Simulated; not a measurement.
# Molecular dynamics of Na2CrO4

Input:

```yaml
accuracy: low
crystal:
  lattice:
    - [5.675027, 0.0, 0.0]
    - [2.414494, 5.361249, 0.0]
    - [2.625218, 0.00654, 8.597686]
  atoms:
    - { symbol: Na, position: [0.64497142, 0.679188, 0.13909373] }
    - { symbol: Na, position: [0.77322826, 0.36608314, 0.45300052] }
    - { symbol: Na, position: [0.1118255, 0.73861908, 0.56724723] }
    - { symbol: Na, position: [0.49821683, 0.32451377, 0.85271633] }
    - { symbol: Cr, position: [0.3291451, 0.31014347, 0.2690029], spin: 1.5 }
    - { symbol: Cr, position: [0.69724415, 0.66390426, 0.72786934], spin: 1.5 }
    - { symbol: O, position: [0.52510648, 0.15599265, 0.09290847] }
    - { symbol: O, position: [1.01029387, 0.46521522, 0.26093705] }
    - { symbol: O, position: [0.22027817, 0.11557104, 0.39644366] }
    - { symbol: O, position: [0.43182899, 0.49412463, 0.32871831] }
    - { symbol: O, position: [0.4676436, 0.60255585, 0.672124] }
    - { symbol: O, position: [0.66077719, 0.93982958, 0.63061316] }
    - { symbol: O, position: [-0.00532529, 0.40783636, 0.68940379] }
    - { symbol: O, position: [0.56305062, 0.74744734, 0.92169019] }
magnetization:
  spin_polarized: true
basis:
  ecutwfc: 420.0
kpoints:
  mp_grid: { grid: [2, 2, 1] }
hamiltonian:
  xc: lda
scf:
  occupations: { method: fermi_dirac, width: 0.05 }
  lower_state_search: "off"
md:
  timestep: 1
  n_steps: 130
  ensemble: nvt_langevin
  temperature: 2400.0
  initial_velocities: maxwell_boltzmann
  seed: 88674
  friction: 0.01
```

Run as:

```bash
$ dft run input.yaml --threads 1 --pin off --max-ram 3072MiB --backend cpu --events-out ev --progress --plain --runs-dir out
```

It goes on from the last frame of an earlier run, with new velocities.

Output, in part (warnings, step lines):

```
WARN: the starting moments were not kept: the SCF closed with an absolute magnetisation of 8.5e-6 μB, where they sum to 3 μB in size (2 sites). That is at most 0.1 of that sum. Measured as dr2_m measures the in/out step, that magnetisation stands 1.3e-11 eV from none, at or under the dr2_threshold …
md step     0: t =     0.00 fs  T =  2228.6 K  F+E_penalty+E_count = -16957.01817321 eV  E_kin = 4.032912 eV  (26 SCF iters)
md step     1: t =     1.00 fs  T =  2255.1 K  F+E_penalty+E_count = -16956.91490192 eV  E_kin = 4.080910 eV  (12 SCF iters)
md step     2: t =     2.00 fs  T =  2284.8 K  F+E_penalty+E_count = -16956.85228418 eV  E_kin = 4.134583 eV  (14 SCF iters)
md step     3: t =     3.00 fs  T =  2174.9 K  F+E_penalty+E_count = -16956.84073143 eV  E_kin = 3.935860 eV  (15 SCF iters)
md step     4: t =     4.00 fs  T =  2100.1 K  F+E_penalty+E_count = -16956.87268493 eV  E_kin = 3.800418 eV  (12 SCF iters)
md step     5: t =     5.00 fs  T =  2244.9 K  F+E_penalty+E_count = -16956.94131787 eV  E_kin = 4.062536 eV  (13 SCF iters)
md step     6: t =     6.00 fs  T =  2295.0 K  F+E_penalty+E_count = -16957.03502549 eV  E_kin = 4.153200 eV  (13 SCF iters)
md step     7: t =     7.00 fs  T =  2466.2 K  F+E_penalty+E_count = -16957.17295214 eV  E_kin = 4.462991 eV  (12 SCF iters)
[... lines left out ...]
md step   130: t =   130.00 fs  T =  2562.4 K  F+E_penalty+E_count = -16957.09008514 eV  E_kin = 4.637035 eV  (13 SCF iters)
```

The steps, from the saved trajectory:

| time (fs) | T (K) | potential energy less start (eV) |
| --- | --- | --- |
| 0.0 | 2229 | 0.000 |
| 4.0 | 2100 | 0.145 |
| 8.0 | 2626 | -0.342 |
| 12.0 | 3059 | -1.176 |
| 16.0 | 3085 | -1.334 |
| 20.0 | 2762 | -0.904 |
| 24.0 | 2645 | -0.823 |
| 28.0 | 2925 | -0.829 |
| 32.0 | 2935 | -0.428 |
| 36.0 | 2460 | 0.108 |
| 40.0 | 2011 | 0.505 |
| 44.0 | 2175 | 0.609 |
| 48.0 | 2377 | 0.507 |
| 52.0 | 2405 | 0.243 |
| 56.0 | 2440 | -0.142 |
| 60.0 | 2103 | -0.002 |
| 64.0 | 1878 | 0.280 |
| 68.0 | 1624 | 0.605 |
| 72.0 | 1671 | 0.588 |
| 76.0 | 1761 | 0.293 |
| 80.0 | 2206 | -0.346 |
| 84.0 | 2566 | -0.755 |
| 88.0 | 2823 | -0.953 |
| 92.0 | 2587 | -0.835 |
| 96.0 | 2399 | -0.372 |
| 100.0 | 2088 | -0.546 |
| 104.0 | 2460 | -0.821 |
| 108.0 | 2046 | -0.399 |
| 112.0 | 1860 | 0.131 |
| 116.0 | 1565 | 0.464 |
| 120.0 | 1875 | 0.480 |
| 124.0 | 2103 | 0.307 |
| 128.0 | 2528 | 0.036 |

The run went to its last step. The mean temperature of the second half is 11 % below the set value. A run of 0.13 ps of so small a system gives no equilibrium averages. No Hubbard correction was used and the magnetic state wasn't searched. Limits of this set-up: coarse k mesh, low accuracy level.

Mean squared displacements from the first frame to the last, about the centre of mass: Na 0.74 Å², Cr 0.08 Å², O 0.38 Å².

Last frame:

```xyz
14
Lattice="5.6750 0.0000 0.0000 2.4145 5.3612 0.0000 2.6252 0.0065 8.5977" Properties=species:S:1:pos:R:3
Na 5.636 4.049 2.193
Na 5.905 1.913 4.276
Na 3.505 3.554 4.444
Na 4.533 2.453 7.830
Cr 2.833 1.742 2.433
Cr 7.174 4.078 6.231
O 2.682 1.287 0.864
O 7.612 3.114 2.916
O 2.335 0.205 3.171
O 4.370 2.180 2.827
O 5.397 3.771 6.067
O 7.588 5.319 5.394
O 1.946 2.570 5.851
O 7.604 4.119 7.894
```

Time of the run: 37 min on 1 thread of Arm Neoverse N1 (shared host), peak memory 0.59 GiB.
